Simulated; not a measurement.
# H5OPSSi: one molecule under many settings

Aim: run H5OPSSi under a spread of inputs, and see what each costs and gives.

Computed with an electronic-structure code, Gaussian basis. Level: the settings change from run to run.

## 1. The molecule

The structure was relaxed beforehand with PBE0-D4 in a triple-zeta def2 set.

9 atoms, charge 0, spin multiplicity 1.

Atoms are counted from 1 here; the program's logs count them from 0.

Bond lengths: O1–Si2 1.645 Å, O1–H5 0.960 Å, Si2–P3 2.257 Å, Si2–H6 1.488 Å, Si2–H7 1.483 Å, P3–S4 2.132 Å, P3–H8 1.420 Å, S4–H9 1.342 Å. Angles: Si2–O1–H5 116.0°, O1–Si2–P3 113.9°, O1–Si2–H6 111.5°, O1–Si2–H7 106.2°, P3–Si2–H6 105.0°, P3–Si2–H7 109.4°, H6–Si2–H7 110.9°, Si2–P3–S4 94.8°, Si2–P3–H8 95.9°, S4–P3–H8 96.5°, P3–S4–H9 95.5°.

## 2. r2SCAN50/aug-cc-pVDZ

This run has multiplicity 3.

Contents of in.yaml:

```yaml
crystal:
  periodic: [false, false, false]
  atoms:
    - {symbol: O, position_ang: [-0.335956, 0.478955, -1.765706]}
    - {symbol: Si, position_ang: [0.886647, 0.379423, -0.669577]}
    - {symbol: P, position_ang: [0.420003, -0.933047, 1.105954]}
    - {symbol: S, position_ang: [-1.597765, -0.271183, 1.290313]}
    - {symbol: H, position_ang: [-1.170590, 0.819437, -1.435005]}
    - {symbol: H, position_ang: [1.207233, 1.710971, -0.088849]}
    - {symbol: H, position_ang: [2.052874, -0.174084, -1.398915]}
    - {symbol: H, position_ang: [0.137443, -2.103439, 0.353244]}
    - {symbol: H, position_ang: [-1.511289, 0.046766, 2.591342]}
basis:
  gaussian: {orbitals: aug-cc-pVDZ}
magnetization: {spin_polarized: true, initial_magnetization: 2}
hamiltonian: {xc: {name: r2SCAN50}}
output: {forces: true}
```

Command:

```sh
dft run in.yaml --threads 2 --pin off --events-out ev --progress --plain --max-ram 4352MiB
```

The log of the run (excerpt; [...] marks lines left out):

```text
Functional definition: r2SCAN50
  name "r2SCAN50"
  cite "Bursch, Neugebauer, Ehlert & Grimme, J. Chem. Phys. 156, 134105 (2022) doi:10.1063/5.0086040"
  cite "Furness, Kaplan, Ning, Perdew & Sun, J. Phys. Chem. Lett. 11, 8208 (2020) doi:10.1021/acs.jpclett.0c02405"
  cite "Furness, Kaplan, Ning, Perdew & Sun, J. Phys. Chem. Lett. 11, 9248 (2020) doi:10.1021/acs.jpclett.0c03077"
  parent r2scan
[...]
1477 factors; integrals over basis functions are off by at most 9.4e-4 eV
[...]
mean field -30123.52799412 eV, -1107.0192353231 hartree, gradient 1.2e-6 eV, S^2 2.018459; 4 other end points of the search recorded, 0 dependent functions left out
[...]
reference -30123.52801919 eV, -1107.0192362446 hartree; 30, 28 occupied and 119, 121 virtual orbitals, 1477 factors
Total energy: -30123.52801919 eV, -1107.0192362446 hartree
Atom 0 at    -0.335956     0.478955    -1.765706 Å, force    -1.010138    -0.086743     0.025610 eV/Å
Atom 1 at     0.886647     0.379423    -0.669577 Å, force     1.712294     0.675382     0.551488 eV/Å
Atom 2 at     0.420003    -0.933047     1.105954 Å, force     3.339432    -1.254534    -1.417709 eV/Å
Atom 3 at    -1.597765    -0.271183     1.290313 Å, force    -4.204056     0.560061     0.911611 eV/Å
Atom 4 at    -1.170590     0.819437    -1.435005 Å, force     0.352412    -0.123116    -0.212992 eV/Å
Atom 5 at     1.207233     1.710971    -0.088849 Å, force    -0.044729    -0.075270     0.026279 eV/Å
Atom 6 at     2.052874    -0.174084    -1.398915 Å, force    -0.246119    -0.082852    -0.031774 eV/Å
Atom 7 at     0.137443    -2.103439     0.353244 Å, force     0.051191    -0.099811     0.287470 eV/Å
Atom 8 at    -1.511289     0.046766     2.591342 Å, force     0.049714     0.486884    -0.139982 eV/Å
Dipole moment:     0.063240     0.108677     0.165936 e Å
```

Run time: 33 s. Hardware: 2 threads of Intel Xeon at 2.60GHz, shared host; peak memory 0.65 GiB.

Largest force 4.338 eV/Å, dipole 1.00 D, ⟨S²⟩ 2.018.

## 3. PBE/def2-mTZVP

Set apart from the defaults: D3(BJ) dispersion, relativity set to scalar.

in.yaml, as its differences from that of step 2:

```diff
@@ -13,5 +13,3 @@
 basis:
-  gaussian: {orbitals: aug-cc-pVDZ}
-magnetization: {spin_polarized: true, initial_magnetization: 2}
-hamiltonian: {xc: {name: r2SCAN50}}
-output: {forces: true}
+  gaussian: {orbitals: def2-mTZVP}
+hamiltonian: {xc: {name: PBE}, dispersion: d3bj, pseudopotentials: {relativity: scalar}}
```

Same command.

The log of the run:

```text
Functional definition: PBE
  name "PBE"
  cite "Perdew, Burke & Ernzerhof, Phys. Rev. Lett. 77, 3865 (1996) doi:10.1103/PhysRevLett.77.3865"
  parent pbe
  parameter kappa = 0.804
  parameter beta = 0.06672455060314922
  exchange = pbe_x(kappa = kappa, mu = beta*pi^2/3)
  correlation = pbe_c(beta = beta)
1033 factors; their error is unknown
mean field evaluation 1: about -30173.1861 eV, gradient 6.2e1 eV
mean field evaluation 2: about -30131.4132 eV, gradient 1.5e2 eV
mean field evaluation 4: about -30179.4102 eV, gradient 9.2e0 eV
mean field evaluation 8: about -30179.6610 eV, gradient 3.0e-1 eV
mean field evaluation 16: about -30179.6352 eV, gradient 1.9e-4 eV
mean field -30179.63521056 eV, -1109.0811374968 hartree, gradient 4.5e-5 eV, S^2 0.000000; 0 other end points of the search recorded, 0 dependent functions left out
reference -30179.63525148 eV, -1109.0811390004 hartree; 29, 29 occupied and 76, 76 virtual orbitals, 1033 factors
Total energy: -30179.88358984 eV, -1109.0902652670 hartree
Relativity: scalar
```

It took 1.1 s on 2 threads of Intel Xeon at 2.60GHz, shared host.

## 4. PBE0-DH/STO-3G

in.yaml, as its differences from that of step 3:

```diff
@@ -13,3 +13,3 @@
 basis:
-  gaussian: {orbitals: def2-mTZVP}
-hamiltonian: {xc: {name: PBE}, dispersion: d3bj, pseudopotentials: {relativity: scalar}}
+  gaussian: {orbitals: STO-3G}
+hamiltonian: {xc: {name: PBE0-DH}}
```

Same command.

The log of the run (excerpt; [...] marks lines left out):

```text
Functional definition: PBE0-DH
  name "PBE0-DH"
  cite "Brémond & Adamo, J. Chem. Phys. 135, 024106 (2011) doi:10.1063/1.3604569"
  cite "Perdew, Burke & Ernzerhof, Phys. Rev. Lett. 77, 3865 (1996) doi:10.1103/PhysRevLett.77.3865"
[...]
431 factors; integrals over basis functions are off by at most 3.9e-5 eV
[...]
mean field -29770.34750390 eV, -1094.0400917019 hartree, gradient 8.5e-6 eV, S^2 0.000000; 0 other end points of the search recorded, 0 dependent functions left out
16 core orbitals not correlated: weight in the atoms' cores, before any rotation towards them, 1.000 or more for the frozen orbitals, at most 0.000 for the correlated occupied ones
reference -29770.34751459 eV, -1094.0400920948 hartree; 13, 13 occupied and 8, 8 virtual orbitals, 431 factors
second order -4.74120475 eV of doubles, -0.00000000 eV of singles
Total energy: -29770.94016518 eV, -1094.0618716024 hartree
```

Run time: 0.75 s. Hardware: 2 threads of Intel Xeon at 2.60GHz, shared host.

## 5. BLYP/aug-cc-pVDZ

This run has a point charge of 1.00 e beside it, D3(BJ) with three-body dispersion.

in.yaml, as its differences from that of step 4:

```diff
@@ -13,3 +13,3 @@
 basis:
-  gaussian: {orbitals: STO-3G}
-hamiltonian: {xc: {name: PBE0-DH}}
+  gaussian: {orbitals: aug-cc-pVDZ, point_charges: [{charge: 1.00, position_ang: [5.848, 0.490, 0.986]}]}
+hamiltonian: {xc: {name: BLYP}, dispersion: d3bjatm}
```

The command is unchanged.

The log of the run:

```text
Functional definition: BLYP
  name "BLYP"
  cite "Becke, Phys. Rev. A 38, 3098 (1988) doi:10.1103/PhysRevA.38.3098"
  cite "Lee, Yang & Parr, Phys. Rev. B 37, 785 (1988) doi:10.1103/PhysRevB.37.785"
  parameter beta = 0.0042
  parameter a = 0.04918
  parameter b = 0.132
  parameter c = 0.2533
  parameter d = 0.349
  exchange = b88_x(beta = beta)
  correlation = lyp_c(a = a, b = b, c = c, d = d)
1484 factors; their error is unknown
mean field evaluation 1: about -30123.4235 eV, gradient 6.3e1 eV
mean field evaluation 2: about -30029.6152 eV, gradient 1.7e2 eV
mean field evaluation 4: about -30130.3443 eV, gradient 1.6e1 eV
mean field evaluation 8: about -30131.1954 eV, gradient 1.4e-1 eV
mean field evaluation 16: about -30131.1480 eV, gradient 1.8e-4 eV
mean field -30131.14798152 eV, -1107.2992646953 hartree, gradient 2.6e-5 eV, S^2 0.000000; 0 other end points of the search recorded, 0 dependent functions left out
reference -30131.14843695 eV, -1107.2992814321 hartree; 29, 29 occupied and 120, 120 virtual orbitals, 1484 factors
Total energy: -30131.71077217 eV, -1107.3199468702 hartree
```

It took 2.7 s on 2 threads of Intel Xeon at 2.60GHz, shared host.

## 6. revPBE/def2-SVPD

This run has atoms shaken by 0.15 Å, density fitting with def2-universal-jkfit, a point charge of 1.00 e beside it, D3(BJ) dispersion.

Contents of in.yaml:

```yaml
crystal:
  periodic: [false, false, false]
  atoms:
    - {symbol: O, position_ang: [-0.211795, 0.452544, -1.861785]}
    - {symbol: Si, position_ang: [0.991062, 0.093660, -0.595473]}
    - {symbol: P, position_ang: [0.414633, -1.046144, 1.171693]}
    - {symbol: S, position_ang: [-1.624260, -0.425315, 1.084050]}
    - {symbol: H, position_ang: [-0.761009, 0.746750, -1.465411]}
    - {symbol: H, position_ang: [1.148261, 1.900724, 0.034583]}
    - {symbol: H, position_ang: [2.023575, -0.212445, -1.705908]}
    - {symbol: H, position_ang: [0.295849, -2.012388, 0.217717]}
    - {symbol: H, position_ang: [-1.358778, 0.037484, 2.478587]}
basis:
  gaussian: {orbitals: def2-SVPD, fitting: {mean_field: def2-universal-jkfit}, point_charges: [{charge: 1.00, position_ang: [5.178, 0.693, -0.787]}]}
hamiltonian: {xc: {name: revPBE}, dispersion: d3bj}
output: {forces: true}
```

Launched as before.

The log of the run (excerpt; [...] marks lines left out):

```text
Functional definition: revPBE
  name "revPBE"
  cite "Zhang & Yang, Phys. Rev. Lett. 80, 890 (1998) doi:10.1103/PhysRevLett.80.890"
  cite "Perdew, Burke & Ernzerhof, Phys. Rev. Lett. 77, 3865 (1996) doi:10.1103/PhysRevLett.77.3865"
[...]
551 factors; integrals over basis functions are off by at most 4.6e-1 eV
[...]
mean field -30111.55429984 eV, -1106.5792101747 hartree, gradient 6.9e-5 eV, S^2 0.000000; 0 other end points of the search recorded, 0 dependent functions left out
[...]
reference -30111.55437482 eV, -1106.5792129301 hartree; 29, 29 occupied and 109, 109 virtual orbitals, 551 factors
Total energy: -30112.19487821 eV, -1106.6027509953 hartree
Atom 0 at    -0.211795     0.452544    -1.861785 Å, force    21.938145   -12.087314   -12.982671 eV/Å
Atom 1 at     0.991062     0.093660    -0.595473 Å, force    -0.224706     4.659669    -2.321516 eV/Å
Atom 2 at     0.414633    -1.046144     1.171693 Å, force     0.615410    -0.039346     1.239415 eV/Å
Atom 3 at    -1.624260    -0.425315     1.084050 Å, force     0.237147     0.948404     2.504168 eV/Å
Atom 4 at    -0.761009     0.746750    -1.465411 Å, force   -21.867743    11.610585    14.380335 eV/Å
Atom 5 at     1.148261     1.900724     0.034583 Å, force     0.253062    -2.395280    -0.678556 eV/Å
Atom 6 at     2.023575    -0.212445    -1.705908 Å, force     0.466111    -0.300933     0.901924 eV/Å
Atom 7 at     0.295849    -2.012388     0.217717 Å, force    -0.306597    -1.965217    -0.905824 eV/Å
Atom 8 at    -1.358778     0.037484     2.478587 Å, force    -0.931090    -0.467624    -2.085222 eV/Å
Dipole moment:    -0.552339    -0.386003     0.653730 e Å
```

Run time: 1.6 s. Hardware: 2 threads of Intel Xeon at 2.60GHz, shared host.

Largest force 28.632 eV/Å, dipole 4.51 D.

[end of part 1 of 2]
